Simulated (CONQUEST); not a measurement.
# MnI2 (P-3m1) in CONQUEST: band structure with B86bPBE

Aim: the band structure of MnI2 with B86bPBE.

Program: CONQUEST 1.3. These are calculated values, not measurements. Logs are shortened: lines on timing, memory, paths and dates and some standing lists are left out, and cuts for length are marked.

### Step 1. The undisturbed crystal

The structure is trigonal, space group P-3m1 (No. 164). Conventional cell: a = 4.160 Å, b = 4.160 Å, c = 6.820 Å, α = 90.00°, β = 90.00°, γ = 120.00°. Around I (site symmetry 3m) lie 3 Mn at 2.95 Å. Mn (site symmetry -3m) has 6 I at 2.95 Å as nearest neighbours.

### Step 2. Band structure, B86bPBE, collinear spin, antiferromagnetic start (volume scaled by 1.04)

File Conquest_input:

```
IO.Title MnI2
IO.Coordinates coords.dat
IO.FractionalAtomicCoords T
IO.Iprint 2
IO.Iprint_init 1
General.NumberOfSpecies 3
General.PseudopotentialType hamann
General.FunctionalType -105130
General.DifferentFunctional T
AtomMove.TypeOfRun static
AtomMove.FullStress T
Grid.GridCutoff 150
DM.SolutionMethod diagon
Diag.MPMesh F
Diag.kT 0.00183747
minE.SCTolerance 1e-6
SC.MaxIters 100
Spin.SpinPolarised T
Spin.FixSpin F
SC.LinearMixingFactor 0.3
SC.MaxPulay 8
minE.SelfConsistent F
General.LoadRho T
Diag.KspaceLines T
Diag.NumKptLines 12
Diag.NumKpts 8
IO.writeDOS T
%block ChemicalSpeciesLabel
1 126.900 I
2 54.940 Mn_1
3 54.940 Mn_2
%endblock
%block I
Atom.SpinNeUp 3.5000
Atom.SpinNeDn 3.5000
%endblock
%block Mn_1
Atom.SpinNeUp 9.5000
Atom.SpinNeDn 5.5000
%endblock
%block Mn_2
Atom.SpinNeUp 5.5000
Atom.SpinNeDn 9.5000
%endblock
%block Diag.KpointLines
0.000000 0.000000 0.000000
0.500000 0.000000 0.000000
0.500000 0.000000 0.000000
0.500000 0.500000 0.000000
0.500000 0.500000 0.000000
0.000000 0.500000 0.000000
0.000000 0.500000 0.000000
0.000000 0.000000 0.000000
0.000000 0.000000 0.000000
0.000000 0.000000 0.500000
0.000000 0.000000 0.500000
0.500000 0.000000 0.500000
0.500000 0.000000 0.500000
0.500000 0.500000 0.500000
0.500000 0.500000 0.500000
0.000000 0.500000 0.500000
0.000000 0.500000 0.500000
0.000000 0.000000 0.500000
0.000000 0.500000 0.000000
0.000000 0.500000 0.500000
0.500000 0.000000 0.500000
0.500000 0.000000 0.000000
0.500000 0.500000 0.000000
0.500000 0.500000 0.500000
%endblock
```

File coords.dat:

```
    7.9647101825     0.0000000000     0.0000000000
    0.0000000000    13.0575296737     0.0000000000
    0.0000000000     0.0000000000    13.7952827041
6
  0.0000000000   0.7500000000   0.3333333330 1 T T T
  0.5000000000   0.7500000000   0.8333333330 1 T T T
  0.0000000000   0.2500000000   0.6666666670 1 T T T
  0.5000000000   0.2500000000   0.1666666670 1 T T T
  0.0000000000   0.0000000000   0.0000000000 2 T T T
  0.5000000000   0.0000000000   0.5000000000 3 T T T
```

File Conquest_input (of the self-consistent run):

```
IO.Title MnI2
IO.Coordinates coords.dat
IO.FractionalAtomicCoords T
IO.Iprint 2
IO.Iprint_init 1
General.NumberOfSpecies 3
General.PseudopotentialType hamann
General.FunctionalType -105130
General.DifferentFunctional T
AtomMove.TypeOfRun static
AtomMove.FullStress T
Grid.GridCutoff 150
DM.SolutionMethod diagon
Diag.MPMesh T
Diag.GammaCentred T
Diag.MPMeshX 4
Diag.MPMeshY 3
Diag.MPMeshZ 3
Diag.kT 0.00183747
minE.SCTolerance 1e-6
SC.MaxIters 100
IO.AtomChargeOutput T
Spin.SpinPolarised T
Spin.FixSpin F
SC.LinearMixingFactor 0.3
SC.MaxPulay 8
IO.DumpChargeDensity T
IO.DumpTotPot T
%block ChemicalSpeciesLabel
1 126.900 I
2 54.940 Mn_1
3 54.940 Mn_2
%endblock
%block I
Atom.SpinNeUp 3.5000
Atom.SpinNeDn 3.5000
%endblock
%block Mn_1
Atom.SpinNeUp 9.5000
Atom.SpinNeDn 5.5000
%endblock
%block Mn_2
Atom.SpinNeUp 5.5000
Atom.SpinNeDn 9.5000
%endblock
```

Potentials or basis: PseudoDojo NC PBE, DZP, grid cutoff 150 Ha.

Command:

```console
$ Conquest   # self-consistent run
$ Conquest   # the run along the path, in the same folder
```

The log of the run:

```text
Simulation cell dimensions:     7.9647 a0 x    13.0575 a0 x    13.7953 a0

      Atomic coordinates (a0)
         Atom         X         Y         Z  Species
            1    0.0000    9.7931    4.5984        1
            2    3.9824    9.7931   11.4961        1
            3    0.0000    3.2644    9.1969        1
            4    3.9824    3.2644    2.2992        1
            5    0.0000    0.0000    0.0000        2
            6    3.9824    0.0000    6.8976        3
    Using
        This calculation includes non-local pseudopotentials,
         with a maximum core radius of      7.15384292

    Job title: MnI2
    Job to be run: static calculation

    Ground state search:
      Support functions represented with PAO basis
      1:1 PAO to SF mapping
      Spin-polarised electrons; population difference free
      Solving for the K matrix using diagonalisation
      Using Fermi-Dirac smearing

    Integration grid size:     48 x   72 x   80

    Integration grid spacing:  0.166 a0 x 0.181 a0 x 0.172 a0

    Number of species:  3
    --------------------------------------------------------
    |   #  mass (au)  Charge (e)  SF Rad (a0)  NSF  Label  |
    --------------------------------------------------------
    |   1    126.900       7.000        6.710   13  I      |
    |   2     54.940      15.000        7.436   19  Mn_1   |
    |   3     54.940      15.000        7.436   19  Mn_2   |
    --------------------------------------------------------

    LibXC version:  6. 2. 2
    Using the GGA functional Becke 86 with modified gradient correction
    Using the GGA functional Perdew, Burke & Ernzerhof

           radial cut-off to be used is taken to be max PAO cut-off radius for this species:    6.503269

           greatest ang. mom. for making density from PAOs:  2

           radial cut-off to be used is taken to be max PAO cut-off radius for this species:    7.153843

           greatest ang. mom. for making density from PAOs:  2

           radial cut-off to be used is taken to be max PAO cut-off radius for this species:    7.153843

           greatest ang. mom. for making density from PAOs:  2
    Minimum blocs/proc is     4320. Maximum blocs/proc is     4320
    set_atom_dens: In set_atomic_density, electrons (spin=1):      29.000000000000
    set_atom_dens: In set_atomic_density, electrons (spin=2):      29.000000000000
 matrix_size & matrix_size_padH =           90          90

    Screened ion int: energy:    -211.561857470545 Ha

          Harris-Foulkes Energy            :      -269.814089795252812 Ha
          (TS=0 as O(N) or entropic contribution is negligible)
          DFT Total Energy                 :      -269.756885493140942 Ha
          Total number of electrons        :        58.000102965468642
          Number of electrons spin up      :        29.000051482734182
          Number of electrons spin down    :        29.000051482734456
          Spin polarisation (NeUP - NeDN)  :        -0.000000000000274
      | Number of electrons (u/d)=        29.000051       29.000051
      |* band energy as 2Tr[K.H] =       -50.307313424036892 Ha
      |  screened ion-ion energy =      -211.561857470545135 Ha
      |  Ha correction           =        -0.469960366598822 Ha
      |  XC correction           =        -7.474958534071966 Ha
      |* Harris-Foulkes energy   =      -269.814089795252812 Ha
      |* DFT total energy        =      -269.756885493140942 Ha
      |  estimated accuracy      =        -0.057204302111870 Ha
    get_E_and_F: Change in energy during last step of electronic optimisation:  0.00000E+00

    BIBLIOGRAPHY: Please consider citing the following references in the conquest.bib file

    CONQUEST:         Bowler2002pt, Miyazaki2004, Nakata2020
    Basis:            Bowler2019
    DM:               Bowler:2006xr
    Pseudopotentials: Hamann2013, Bowler2019
    XC references from LibXC:
      A. D. Becke.,  J. Chem. Phys. 84, 4524 (1986)
      J. P. Perdew, K. Burke, and M. Ernzerhof.,  Phys. Rev. Lett. 77, 3865 (1996)

    Warnings written to file Conquest_warnings; please check
```

Run time: 10 s. Hardware: 1 thread of AMD EPYC 9R45 (Zen 5), shared host; peak memory 0.87 GiB.

What came out:

```yaml
Band_gap_along_the_path: 1.59 eV
Net_moment: 0.00 μB per cell
```

Levels at the corners of the path, in eV from the Fermi level:
Spin up:
| point | band 26 | band 27 | band 28 | band 29 | band 30 | band 31 | band 32 | band 33 |
| --- | --- | --- | --- | --- | --- | --- | --- | --- |
| Γ | -1.27 | -1.21 | -0.94 | -0.85 | 0.89 | 1.20 | 1.29 | 1.72 |
| X | -2.26 | -2.07 | -1.63 | -1.12 | 1.14 | 1.30 | 1.33 | 1.59 |
| S | -2.20 | -2.10 | -1.05 | -0.94 | 1.15 | 1.22 | 1.35 | 1.72 |
| Y | -1.40 | -1.40 | -0.89 | -0.79 | 0.91 | 1.18 | 1.28 | 1.73 |
| Γ | -1.27 | -1.21 | -0.94 | -0.85 | 0.89 | 1.20 | 1.29 | 1.72 |
| Z | -1.77 | -1.66 | -0.91 | -0.70 | 0.91 | 1.26 | 1.33 | 1.75 |
| U | -2.19 | -2.12 | -1.15 | -0.85 | 0.96 | 1.12 | 1.36 | 1.74 |
| R | -2.20 | -2.19 | -1.11 | -1.03 | 1.01 | 1.12 | 1.36 | 1.79 |
| T | -1.89 | -1.70 | -1.43 | -0.86 | 0.91 | 1.27 | 1.37 | 1.60 |
| Z | -1.77 | -1.66 | -0.91 | -0.70 | 0.91 | 1.26 | 1.33 | 1.75 |
| Y | -1.40 | -1.40 | -0.89 | -0.79 | 0.91 | 1.18 | 1.28 | 1.73 |
| T | -1.89 | -1.70 | -1.43 | -0.86 | 0.91 | 1.27 | 1.37 | 1.60 |
| U | -2.19 | -2.12 | -1.15 | -0.85 | 0.96 | 1.12 | 1.36 | 1.74 |
| X | -2.26 | -2.07 | -1.63 | -1.12 | 1.14 | 1.30 | 1.33 | 1.59 |
| S | -2.20 | -2.10 | -1.05 | -0.94 | 1.15 | 1.22 | 1.35 | 1.72 |
| R | -2.20 | -2.19 | -1.11 | -1.03 | 1.01 | 1.12 | 1.36 | 1.79 |
Spin down:
```tsv
point	band 25	band 26	band 27	band 28	band 29	band 30	band 31	band 32	band 33	band 34
Γ	-1.27	-1.27	-1.21	-0.94	-0.85	0.89	1.20	1.29	1.72	1.74
X	-2.58	-2.26	-2.07	-1.63	-1.12	1.14	1.30	1.33	1.59	1.81
S	-2.48	-2.20	-2.10	-1.05	-0.94	1.15	1.22	1.35	1.72	1.87
Y	-2.06	-1.40	-1.40	-0.89	-0.79	0.91	1.18	1.28	1.73	1.88
Γ	-1.27	-1.27	-1.21	-0.94	-0.85	0.89	1.20	1.29	1.72	1.74
Z	-1.82	-1.77	-1.66	-0.91	-0.70	0.91	1.26	1.33	1.75	1.75
U	-2.44	-2.19	-2.12	-1.15	-0.85	0.96	1.12	1.36	1.74	1.87
R	-2.21	-2.20	-2.19	-1.11	-1.03	1.01	1.12	1.36	1.79	1.86
T	-2.12	-1.89	-1.70	-1.43	-0.86	0.91	1.27	1.37	1.60	1.69
Z	-1.82	-1.77	-1.66	-0.91	-0.70	0.91	1.26	1.33	1.75	1.75
Y	-2.06	-1.40	-1.40	-0.89	-0.79	0.91	1.18	1.28	1.73	1.88
T	-2.12	-1.89	-1.70	-1.43	-0.86	0.91	1.27	1.37	1.60	1.69
U	-2.44	-2.19	-2.12	-1.15	-0.85	0.96	1.12	1.36	1.74	1.87
X	-2.58	-2.26	-2.07	-1.63	-1.12	1.14	1.30	1.33	1.59	1.81
S	-2.48	-2.20	-2.10	-1.05	-0.94	1.15	1.22	1.35	1.72	1.87
R	-2.21	-2.20	-2.19	-1.11	-1.03	1.01	1.12	1.36	1.79	1.86
```

